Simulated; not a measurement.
# Nb3Te8Mo: properties of a relaxed candidate, part 3 of 3

This session takes a relaxed cell of Nb3Te8Mo and sets out to see whether it has a gap, which orbitals make up the states near it and how charge is shared, tighten the relaxation and test it by its phonons.

DFT PBE, scalar-relativistic, plane waves, PAW. Earlier steps stand in the parts before.

### Step 5. Linear response at Γ

Contents of input.yaml:

```yaml
crystal:
  lattice:
    - [3.6395421907, 0.0, 0.0]
    - [-1.8197710954, 3.1519359953, 0.0]
    - [0.0, 0.0, 30.1291264496]
  atoms:
    - { symbol: Nb, position: [0.0, 0.0, 0.7496196981] }
    - { symbol: Nb, position: [0.0, 0.0, 0.2503803019] }
    - { symbol: Nb, position: [0.0, 0.0, 0.5] }
    - { symbol: Te, position: [0.6666666667, 0.3333333333, 0.9402978684] }
    - { symbol: Te, position: [0.6666666667, 0.3333333333, 0.1883236326] }
    - { symbol: Te, position: [0.6666666667, 0.3333333333, 0.4380078083] }
    - { symbol: Te, position: [0.6666666667, 0.3333333333, 0.6876739065] }
    - { symbol: Te, position: [0.3333333333, 0.6666666667, 0.8116763674] }
    - { symbol: Te, position: [0.3333333333, 0.6666666667, 0.0597021316] }
    - { symbol: Te, position: [0.3333333333, 0.6666666667, 0.3123260935] }
    - { symbol: Te, position: [0.3333333333, 0.6666666667, 0.5619921917] }
    - { symbol: Mo, position: [0.0, 0.0, 0.0] }
basis:
  ecutwfc: 420
kpoints:
  mp_grid: { grid: [12, 12, 2] }
hamiltonian:
  xc: pbe
scf:
  occupations: { method: fermi_dirac, width: 0.15 }
output:
  eigenvalues: true
phonons:
  method: dfpt
```

Started as:

```sh
> dft run input.yaml --threads 4 --pin off --max-ram 8192MiB --backend cpu --events-out ev --progress --plain --runs-dir out
```

Log:

```text
Warning: RAYON_NUM_THREADS=4 ignored (pool sized by the plan → 4); use --threads N
band count auto-derived: 112 (N_el = 181.0; filled up to band 91; 109 by the electrons, moments and atoms)
Engine: dft, x86_64-unknown-linux-gnu
Pseudopotentials: kind: paw
Pseudopotential: Nb, paw, valence charge 13, recommended cutoff 420 eV (normal), Nb.paw
Pseudopotential: Te, paw, valence charge 16, recommended cutoff 420 eV (normal), Te.paw
Pseudopotential: Mo, paw, valence charge 14, recommended cutoff 420 eV (normal), Mo.paw
Functional definition: PBE
  parameter kappa = 0.804
  parameter beta = 0.06672455060314922
  exchange = pbe_x(kappa = kappa, mu = beta*pi^2/3)
  correlation = pbe_c(beta = beta)
Crystal: 12 atoms, lattice volume = 345.629 Å³
Basis set: ecut = 420 eV, 6641 PW (Γ), exchange–correlation on 50×50×432 points (8 copies of the dense FFT grid, shifted against one another)
Bands: 112, of which v1, the nominal top of the filled ones, is band 91 counted from 1 (90 counted from 0)
Symmetry: 12 space group operations
k-points: 86 of 288 (irreducible under 2 space group operations, time reversal used)
Non-local potential: Nb, projectors of the file, l = 0: 3, l = 1: 2, l = 2: 2, l = 3: 1
Non-local potential: Te, projectors of the file, l = 0: 2, l = 1: 2, l = 2: 2, l = 3: 2
Non-local potential: Mo, projectors of the file, l = 0: 3, l = 1: 2, l = 2: 2, l = 3: 1
PAW form: soft (Blöchl's): semilocal exchange-correlation on the pseudo side does not see the compensation charge
PAW one-centre angular grid: Nb, 590 points (default); XC on 64 Gauss nodes
PAW one-centre angular grid: Te, 590 points (default); XC on 64 Gauss nodes
PAW one-centre angular grid: Mo, 590 points (default); XC on 64 Gauss nodes
Initial density: superposition of atomic densities (neutral atoms: chi_scale 0, normalization atom), corrected by the library's trained network
Initial wavefunctions: pseudopotential atomic-orbital guess
Functional: x = pbe(κ = 0.804, μ = 0.2195149727645171), c = pbe(β = 0.06672455060314922)
SCF iter   1: F=—  HF=-74456.868745 eV  |F-HF|=—  |Δ(HF+E_count)|=         —  Δρ=3.31e-3  dr2=1.36e-1  ethr=1.77e-3  ⟨swp⟩=7.0  Hψ=36355  notcnv=0
preconditioner: auto → LDOS  [metal: Δε(μ)=0.028 eV  Ē_g=7.246 eV  σ=0.150 eV  W_gap=0.05  n_scr=100 (ndim 8)  ℏωp=16.6 eV  f_vac=0.075  D(μ)=7.78/eV (n_scr^D=36)  β→1.0]
SCF iter   2: F=—  HF=-74456.866338 eV  |F-HF|=—  |Δ(HF+E_count)|=   2.41e-3  Δρ=1.16e-3  dr2=8.79e-3  ethr=7.49e-5  ⟨swp⟩=2.2  Hψ=13288  notcnv=0
SCF iter   3: F=—  HF=-74456.865767 eV  |F-HF|=—  |Δ(HF+E_count)|=   5.71e-4  Δρ=4.79e-4  dr2=3.18e-3  ethr=4.86e-6  ⟨swp⟩=2.0  Hψ=16745  notcnv=0
SCF iter   4: F=—  HF=-74456.865547 eV  |F-HF|=—  |Δ(HF+E_count)|=   2.20e-4  Δρ=1.66e-4  dr2=2.39e-4  ethr=1.75e-6  ⟨swp⟩=1.8  Hψ=9792  notcnv=0
SCF iter   5: F=—  HF=-74456.865523 eV  |F-HF|=—  |Δ(HF+E_count)|=   2.34e-5  Δρ=3.67e-5  dr2=1.06e-5  ethr=1.32e-7  ⟨swp⟩=2.0  Hψ=10737  notcnv=0
SCF iter   6: F=—  HF=-74456.865725 eV  |F-HF|=—  |Δ(HF+E_count)|=   2.02e-4  Δρ=1.03e-5  dr2=5.06e-7  ethr=5.86e-9  ⟨swp⟩=2.0  Hψ=17272  notcnv=0
SCF iter   7: F=—  HF=-74456.865725 eV  |F-HF|=—  |Δ(HF+E_count)|=   1.08e-8  Δρ=3.06e-6  dr2=4.80e-8  ethr=2.79e-10  ⟨swp⟩=2.0  Hψ=17557  notcnv=0
SCF iter   8: F=—  HF=-74456.865725 eV  |F-HF|=—  |Δ(HF+E_count)|=   2.82e-9  Δρ=6.59e-7  dr2=2.01e-9  ethr=2.65e-11  ⟨swp⟩=2.0  Hψ=13530  notcnv=0
SCF iter   9: F=—  HF=-74456.865725 eV  |F-HF|=—  |Δ(HF+E_count)|=  2.04e-10  Δρ=2.11e-7  dr2=2.39e-10  ethr=1.11e-12  ⟨swp⟩=2.0  Hψ=14968  notcnv=0
SCF iter  10: F=—  HF=-74456.865725 eV  |F-HF|=—  |Δ(HF+E_count)|=    0.00e0  Δρ=7.28e-8  dr2=2.36e-11  ethr=1.00e-12  ⟨swp⟩=1.0  Hψ=9632  notcnv=0
SCF iter  11: F=-74456.865725 eV  HF=-74456.865725 eV  |F-HF|=0.00e0  |Δ(HF+E_count)|=  2.91e-11  Δρ=1.78e-8  dr2=1.04e-12  ethr=1.00e-12  ⟨swp⟩=7.6  Hψ=42970  notcnv=0
SCF 1 converged in 11 iterations: F = -74456.865725 eV  dr2 = 1.04e-12
DFPT response loops at Γ: preconditioner auto → Kerker (q_TF=auto, 2.449 Å⁻¹) (partly filled bands, converged f_vac=0.078); β = 1.00, the filter's whole step (`scf.mixing.beta` (0.50) is not read by the response loops under this deck's `scf.mixing.preconditioner`; to damp them name `kerker` or `kerker_dos`, under which they read `scf.mixing.beta`, and type it under 1.00, their step now; both keys bind the ground state too); Broyden in place of MSR1
the run's response loops start from zero, take more passes and end by a threshold: the memory limit or budget leaves too little room for the subspace of the ground state's own states beside the solves, or none could be made (phonons.method)
```

Run time: 25 min. Hardware: 4 threads of Intel Xeon at 2.70GHz, shared host.

Time ran out before the run ended; nothing from it is used below.

### Step 6. Summary of results

The summary covers parts 1 to 3.

| quantity | value |
| --- | --- |
| gap | none (metal) |
| states at the Fermi level | 9.68 per eV per cell |

**Reading.** Bands cross the Fermi level: a metal at this level of theory. Of the projected weight within 0.25 eV of the Fermi level, the largest part is Nb 4d (56 %) and Te 5p (32 %). These runs have no spin-orbit coupling; with Te it would split and shift bands. Layers here are held mostly by dispersion, which this level lacks, so their spacing and the stiffness across them are unreliable there.
